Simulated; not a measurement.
Geometry optimisation, DFT PBE-D3(BJ), scalar-relativistic, plane waves, PAW.

The input (input.yaml):

```yaml
accuracy: low
crystal:
  lattice:
    - [7.372651, 0.0, 0.0]
    - [0.0, 5.213251, 0.0]
    - [0.0, 0.0, 16.529488]
  atoms:
    - { symbol: Pr, position: [0.25, 0.0, 0.1720055], spin: 2.0 }
    - { symbol: "N", position: [0.0, 0.0, 0.0604979] }
    - { symbol: Pr, position: [0.5, 0.5, 0.0604979], spin: 2.0 }
    - { symbol: "N", position: [0.75, 0.5, 0.1720055] }
    - { symbol: Pr, position: [0.0, 0.5, 0.0604979], spin: 2.0 }
    - { symbol: "N", position: [0.25, 0.5, 0.1720055] }
    - { symbol: Pr, position: [0.75, 0.0, 0.1720055], spin: 2.0 }
    - { symbol: "N", position: [0.5, 0.0, 0.0604979] }
    - { symbol: Pr, position: [0.75, 0.0, 0.3950206], spin: 2.0 }
    - { symbol: "N", position: [0.5, 0.0, 0.283513] }
    - { symbol: Pr, position: [0.0, 0.5, 0.283513], spin: 2.0 }
    - { symbol: "N", position: [0.25, 0.5, 0.3950206] }
    - { symbol: Pr, position: [0.5, 0.5, 0.283513], spin: 2.0 }
    - { symbol: "N", position: [0.75, 0.5, 0.3950206] }
    - { symbol: Pr, position: [0.25, 0.0, 0.3950206], spin: 2.0 }
    - { symbol: "N", position: [0.0, 0.0, 0.283513] }
    - { symbol: H, position: [0.4202336, 0.1660817, 0.5813542] }
    - { symbol: H, position: [0.3302496, 0.244768, 0.5813542] }
magnetization:
  spin_polarized: true
basis:
  ecutwfc: 420.0
kpoints:
  mp_grid: { grid: [2, 2, 1] }
hamiltonian:
  xc: pbe
  dispersion: d3bj
scf:
  occupations: { method: fermi_dirac, width: 0.02 }
  lower_state_search: "off"
relax:
  f_tol: 0.08
  max_steps: 25
  adjacent_minimum: "off"
  constraints: [{ sites: [1, 2, 4, 7] }]
```

Run as:

```bash
$ dft run input.yaml --threads 2 --pin off --max-ram 5120MiB --backend cpu --events-out ev --progress --plain --runs-dir out
```

Where does it end, and by what steps?

The run was cut off at its time limit. No Hubbard correction was used and the magnetic state wasn't searched. Limits of this set-up: coarse k mesh, thin slab, slab without dipole correction, low accuracy level. After 3 steps the energy has fallen by 3.370 eV; N12 moved furthest, 0.57 Å.

| step | energy less start (eV) | largest force component (eV/Å) | accepted |
| --- | --- | --- | --- |
| 0 | 0.0000 | 2.266 | yes |
| 1 | -1.4051 | 1.751 | yes |
| 2 | -2.5454 | 0.915 | yes |
| 3 | -3.3703 | 0.582 | yes |

```xyz
18
Lattice="7.3727 0.0000 0.0000 0.0000 5.2133 0.0000 0.0000 0.0000 16.5295" Properties=species:S:1:pos:R:3
Pr 1.839 -0.012 2.528
N 0.000 0.000 1.000
Pr 3.686 2.607 1.000
N 5.528 2.611 2.454
Pr 0.000 2.607 1.000
N 1.845 2.601 2.463
Pr 5.534 0.024 2.544
N 3.686 0.000 1.000
Pr 5.538 -0.001 6.263
N 3.678 -0.005 4.888
Pr -0.007 2.601 4.655
N 1.845 2.607 5.960
Pr 3.697 2.604 4.649
N 5.525 2.614 5.971
Pr 1.841 0.011 6.304
N 0.008 -0.006 4.882
H 3.077 0.862 9.601
H 2.449 1.270 9.583
```

Time of the run: 17 min on 2 threads of Intel(R) Xeon(R) Platinum 8488C (Sapphire Rapids), with other jobs on the host, peak memory 2.4 GiB.
